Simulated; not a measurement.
# Al4Cl: a trial structure relaxed, part 2 of 2

The task: take a trial cell of Al4Cl to zero force and stress.

DFT PBE, scalar-relativistic, plane waves, PAW. Earlier steps stand in the parts before.

### Step 4. Full relaxation

The end of the coarse run is made exact in the group found at a tolerance of 0.06 Å and reduced to its primitive cell.

The input, input.yaml:

```yaml
crystal:
  lattice:
    - [-3.1119320654, 3.1119320654, 3.1119320654]
    - [3.1119320654, -3.1119320654, 3.1119320654]
    - [3.1119320654, 3.1119320654, -3.1119320654]
  atoms:
    - { symbol: Al, position: [0.0, 0.5, 0.0] }
    - { symbol: Al, position: [0.5, 0.5, 0.5] }
    - { symbol: Al, position: [0.0, 0.0, 0.5] }
    - { symbol: Al, position: [0.5, 0.0, 0.0] }
    - { symbol: Cl, position: [0.0, 0.0, 0.0] }
basis:
  ecutwfc: 420
kpoints:
  mp_grid: { grid: [8, 8, 8] }
hamiltonian:
  xc: pbe
scf:
  occupations: { method: gaussian, width: 0.1 }
output:
  forces: true
  stress: true
  eigenvalues: true
  write_density: true
  write_potential: true
  elf: true
  volumetric_format: npy
relax:
  adjacent_minimum: "off"
  f_tol: 0.01
  max_steps: 80
  cell: { stress_tol: 0.05 }
```

On the command line:

```sh
> dft run input.yaml --threads 1 --pin off --max-ram 2560MiB --backend cpu --events-out ev --progress --plain --runs-dir out
```

Standard output (excerpt; [...] marks lines left out):

```text
Warning: RAYON_NUM_THREADS=1 ignored (pool sized by the plan → 1); use --threads N
[...]
Pseudopotentials: kind: paw
Pseudopotential: Al, paw, valence charge 3, recommended cutoff 420 eV (normal), Al.paw
Pseudopotential: Cl, paw, valence charge 7, recommended cutoff 420 eV (normal), Cl.paw
Functional definition: PBE
[...]
Crystal: 5 atoms, lattice volume = 120.545 Å³
Basis set: ecut = 420 eV, 2347 PW (Γ), exchange–correlation on 80×80×80 points (8 copies of the dense FFT grid, shifted against one another)
Bands: 15, of which v1, the nominal top of the filled ones, is band 10 counted from 1 (9 counted from 0)
Symmetry: 48 space group operations
Space group: Im-3m (ITA 229), of the structure as read, at distance tolerance 4.9e-5 Å
k-points: 29 of 512
[...]
SCF iter   1: F=—  HF=-3226.729134 eV  |F-HF|=—  |Δ(HF+E_count)|=         —  Δρ=3.40e-3  dr2=3.01e-2  ethr=1.77e-3  ⟨swp⟩=6.7  Hψ=2760  notcnv=0
[...]
--- Band table (eV; the first three rows and the last of 29) ---
  k-point 0: bands = ["-13.3652", "-2.4114", "-2.4114", "-2.4114", "-2.1229", "2.2987", "2.2987", "2.2987", "4.1252", "4.1252", "4.1252", "6.7615", "6.7615", "7.2822", "7.2822"]
[...]
--- Relaxed structure (2 steps of the walk, 2 accepted, 1 SCFs on fresh bases) ---
  F+E_penalty+E_count = -3226.72347234 eV   max|allowed force component| = 4.733e-30 eV/Å   (the final SCF, on the basis selected at the relaxed cell)
  cell:  # Å, volume = 120.9419 Å³
    - [-3.115341146263732, 3.115341146263732, 3.115341146263732]
    - [3.115341146263732, -3.115341146263732, 3.115341146263732]
    - [3.115341146263732, 3.115341146263732, -3.115341146263732]
  atoms:
    - { symbol: Al, position: [0.0, 0.49999999999999994, 0.0] }
    - { symbol: Al, position: [0.49999999999999994, 0.49999999999999994, 0.49999999999999994] }
    - { symbol: Al, position: [0.0, 0.0, 0.49999999999999994] }
    - { symbol: Al, position: [0.49999999999999994, 0.0, 0.0] }
    - { symbol: Cl, position: [3.4248226579089786e-38, 1.115585615774763e-37, 1.4177758502961434e-37] }
```

It took 24 s on 1 thread of Intel Xeon at 2.50GHz (Skylake/Cascade Lake), shared host; peak memory 0.42 GiB.

Relaxation path:

| step | E - E(step 1) (eV/cell) | largest force component (eV/Å) | pressure (GPa) | volume (Å³) |
| --- | --- | --- | --- | --- |
| 1 | 0.0000 | 0.0000 | 0.13 | 120.55 |
| 2 | -0.0002 | 0.0000 | 0.03 | 120.94 |
| 3 | -0.0002 | 0.0000 | 0.03 | 120.94 |

Step 1 is the start. Step 3 repeats the geometry before it on a plane-wave basis chosen anew for that cell, so its energy need not be comparable with the rows above.

Lengths and angles in the start's conventional setting:

|  | before | after | change |
| --- | --- | --- | --- |
| a (Å) | 6.224 | 6.231 | +0.1 % |
| b (Å) | 6.224 | 6.231 | +0.1 % |
| c (Å) | 6.224 | 6.231 | +0.1 % |
| volume (Å³/atom) | 24.11 | 24.19 | +0.3 % |
| shortest distance (Å) | 2.695 | 2.698 | +0.1 % |
| space group (0.01 Å) | Im-3m | Im-3m | same |

The run keeps the 48 symmetry operations of the start, so it could not have lowered the symmetry.

Axes a, b and c in the maps are those of this run's conventional cell (a, b, c = 6.231, 6.231, 6.231 Å).

Density in a lattice plane of the grid's cell (edges 6.23 and 6.23 Å, at 0.250 of the third edge), which holds Al.

Ten even steps from ' ' (0.06 e/Å³) to '@' (0.19 e/Å³):
```
::::--==++######**==::..  ..::==**######++==--::
::--==**%%@@@@@@%%**==::::::==**%%@@@@@@%%**==--
--==**%%%%##**##@@@@##======##@@@@##**##%%%%**==
++**%%@@**--::--**@@@@**++**@@@@**--::--**@@%%**
**##@@@@==::..::==@@@@##**##@@@@==::..::==@@@@##
++**@@@@**--::--**@@%%**++**%%@@**--::--**@@@@**
====##@@@@##**##%%%%**==--==**%%%%##**##@@@@##==
::::==**%%@@@@@@%%**==--::--==**%%@@@@@@%%**==::
  ..::==**######++==--::::::--==++######**==::..
    ..::==++**++==--::::::::::--==++**++==--..  
  ..::==**######++==--::::::--==++######**==::..
::::==**%%@@@@@@%%**==--::--==**%%@@@@@@%%**==::
====##@@@@##**##%%%%**==--==**%%%%##**##@@@@##==
++**@@@@**--::--**@@%%**++**%%@@**--::--**@@@@**
**##@@@@==::..::==@@@@##**##@@@@==::..::==@@@@##
++**%%@@**--::--**@@@@**++**@@@@**--::--**@@%%**
--==**%%%%##**##@@@@##======##@@@@##**##%%%%**==
::--==**%%@@@@@@%%**==::::::==**%%@@@@@@%%**==--
::::--==++######**==::..  ..::==**######++==--::
::::::--==++**++==::..      ..--==++**++==--::::
```
Columns run along the first of these edges and rows up along the second, over one cell in 24 and 20 even steps from the bottom left corner. Atoms in the plane (fractional): Al at (0.75, 0.75), Al at (0.25, 0.25), Al at (0.25, 0.75), Al at (0.75, 0.25).

ELF in the same plane.

Values, 12 rows by 12 columns:
```
0.12 0.19 0.50 0.77 0.80 0.58 0.36 0.58 0.79 0.77 0.50 0.19
0.29 0.50 0.44 0.27 0.65 0.80 0.59 0.79 0.64 0.27 0.44 0.50
0.57 0.77 0.27 0.84 0.27 0.77 0.57 0.77 0.27 0.84 0.27 0.77
0.59 0.80 0.65 0.27 0.44 0.50 0.29 0.50 0.44 0.27 0.64 0.79
0.36 0.58 0.80 0.77 0.50 0.19 0.12 0.19 0.50 0.77 0.79 0.58
0.20 0.36 0.59 0.57 0.29 0.12 0.11 0.12 0.29 0.57 0.59 0.36
0.36 0.58 0.80 0.77 0.50 0.19 0.12 0.19 0.50 0.77 0.80 0.58
0.59 0.80 0.64 0.27 0.44 0.50 0.29 0.50 0.44 0.27 0.65 0.80
0.57 0.77 0.27 0.87 0.27 0.77 0.57 0.77 0.27 0.84 0.27 0.77
0.29 0.50 0.44 0.27 0.64 0.80 0.59 0.80 0.65 0.27 0.44 0.50
0.12 0.19 0.50 0.77 0.80 0.58 0.36 0.58 0.80 0.77 0.50 0.19
0.11 0.12 0.29 0.57 0.59 0.36 0.20 0.36 0.59 0.57 0.29 0.12
```
Columns run along the first of these edges and rows up along the second, over one cell in 12 and 12 even steps from the bottom left corner. Atoms in the plane (fractional): Al at (0.75, 0.75), Al at (0.25, 0.25), Al at (0.25, 0.75), Al at (0.75, 0.25).

Both are smooth fields of the valence electrons: close to the nuclei they are not physical.

The highest ELF values outside the cores: 0.86 in the shell around Cl, 0.7 Å from Cl; 0.85 on the Al–Al line, 1.0 Å from Al.

### Step 5. Results

This closing draws on all 2 parts. Changes of volume or cell count from the first structure of part 1.

| quantity | value |
| --- | --- |
| symmetry at the end (tolerance 0.05 Å) | space group Im-3m (No. 229) |
| conventional cell | a = 6.231 Å, b = 6.231 Å, c = 6.231 Å, α = 90.00°, β = 90.00°, γ = 90.00° |
| volume | 24.19 Å³/atom |
| energy over the elements (uncorrected; H, N, O, F and Cl as molecules) | +0.55 eV/atom |
| gap on the mesh | none (metal) |

What this shows: The symmetry goes from space group I-43m (No. 217) to space group Im-3m (No. 229), and the volume per atom grows by 16.1 % from the first guess. The formation energy is positive, so the separate elements lie lower. No finished test with a distortion of lower symmetry is shown, so the end may be a saddle point. Spin polarisation is off in the runs that give these values; a magnetic solution could lie lower.
